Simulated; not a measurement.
This script for a check of PAW against all-electron LAPW of Ca3Y, space group Pm-3m with the DFT code, driven from Python holds a mistake.

`paw_lapw_ca3y.py`:
```python
"""Checking the PAW result for Ca3Y with LAPW."""

import dft as az
import numpy as np

config = {
    "smearing": "cold",
    "functional": "pbesol",
    "k_length": 24,
}


def count_gap(report):
    # lowest empty less highest filled band, counting bands; zero where they overlap
    return max(report.get("gap_by_band_count_ev") or 0.0, 0.0)


def main() -> None:
    lattice = az.Lattice.of(
        [5.412807, 0.0, 0.0],
        [0.0, 5.412807, 0.0],
        [0.0, 0.0, 5.412807],
    )
    sites = [
        ("Ca", [0.0, 0.5, 0.5]),
        ("Ca", [0.5, 0.0, 0.5]),
        ("Ca", [0.5, 0.5, 0.0]),
        ("Y", [0.0, 0.0, 0.0]),
    ]
    crystal = az.Crystal(lattice=lattice)
    for symbol, position in sites:
        crystal = crystal.atom(symbol, position)

    calculation = (
        crystal.calculation()
        .occupations(config["smearing"])  # smearing steadies the SCF of a metal
        .functional(config["functional"])
        .kpoints(length=config["k_length"])  # sampling of the Brillouin zone
        .stress()  # GPa
        .forces()  # minus the gradient of the free energy
        .band_table()
    )
    variants = {
        "PAW": calculation.pseudopotentials("paw"),
        "LAPW": calculation.pseudopotentials("all_electron", lapw=True),
    }
    # totals differ by the cores that each treatment holds, so compare what does not depend on them
    row = []
    for label, variant in variants.items():
        data = variant.run(threads=1).report
        levels = np.array(data["eigenvalues_ev"][0]) - data["fermi_energy_ev"]
        print(label, "levels at the first k-point near E_F:", np.round(levels[np.abs(levels) < 5], 3))
        rows.append((label, data["n_electrons"], np.trace(data["stress_gpa"]) / 3, count_gap(data)))
    for row in rows:
        print("; ".join(f"{name} = {round(v, 4) if isinstance(v, float) else v}" for name, v in zip(["treatment", "electrons in bands", "P GPa", "gap by band count eV"], row)))


if __name__ == "__main__":
    main()
```

```console
$ python paw_lapw_ca3y.py
DeckWarning: basis.ecutwfc = 420 eV, auto-derived from the records' recommended cutoffs: set by Ca (normal level)
PAW levels at the first k-point near E_F: [-4.236 -0.935 -0.935 -0.544  0.081  0.081  0.081  1.131  1.131]
Traceback (most recent call last):
  File "paw_lapw_ca3y.py", line 59, in <module>
    main()
    ~~~~^^
  File "paw_lapw_ca3y.py", line 53, in main
    rows.append((label, data["n_electrons"], np.trace(data["stress_gpa"]) / 3, count_gap(data)))
    ^^^^
NameError: name 'rows' is not defined. Did you mean: 'row'?
$ echo $?
1
```
(Warnings from the package without file and line.)

What is wrong, and how is it mended?

The fault: a variable's name is misspelt. The change:

```diff
--- before
+++ after
@@ -47,3 +47,3 @@
     # totals differ by the cores that each treatment holds, so compare what does not depend on them
-    row = []
+    rows = []
     for label, variant in variants.items():
```

After the fix:

```console
$ python paw_lapw_ca3y.py
DeckWarning: basis.ecutwfc = 420 eV, auto-derived from the records' recommended cutoffs: set by Ca (normal level)
PAW levels at the first k-point near E_F: [-4.236 -0.935 -0.935 -0.544  0.081  0.081  0.081  1.131  1.131]
LAPW levels at the first k-point near E_F: [-4.236 -0.936 -0.936 -0.544  0.081  0.081  0.081  1.131  1.131  1.131]
treatment = PAW; electrons in bands = 41.0; P GPa = -0.9968; gap by band count eV = 0.0
treatment = LAPW; electrons in bands = 51.0; P GPa = -0.9977; gap by band count eV = 0.0
```
(Warnings from the package without file and line.)

Caveats:
- The computed bands are complete only to about 0.8 eV above the Fermi level.
- For a metal this k-point mesh is coarse: on a finer one energies can move by several to tens of meV an atom and pressures by half a GPa or more, differences at one mesh by less.
- A gap by band count of zero or less means overlapping bands, a metal, and at an odd count of electrons it is no gap at all.
- This cell is a computed structure, which may not be the phase found in nature.
- Levels are Kohn-Sham eigenvalues on this mesh, without spin-orbit coupling.
- Pressure is positive in compression; the treatments may keep other shells as core, so totals and counts of electrons can differ.
- Run time: 12 s on 1 thread of Arm Neoverse V1, on a shared host, peak memory 0.46 GiB.
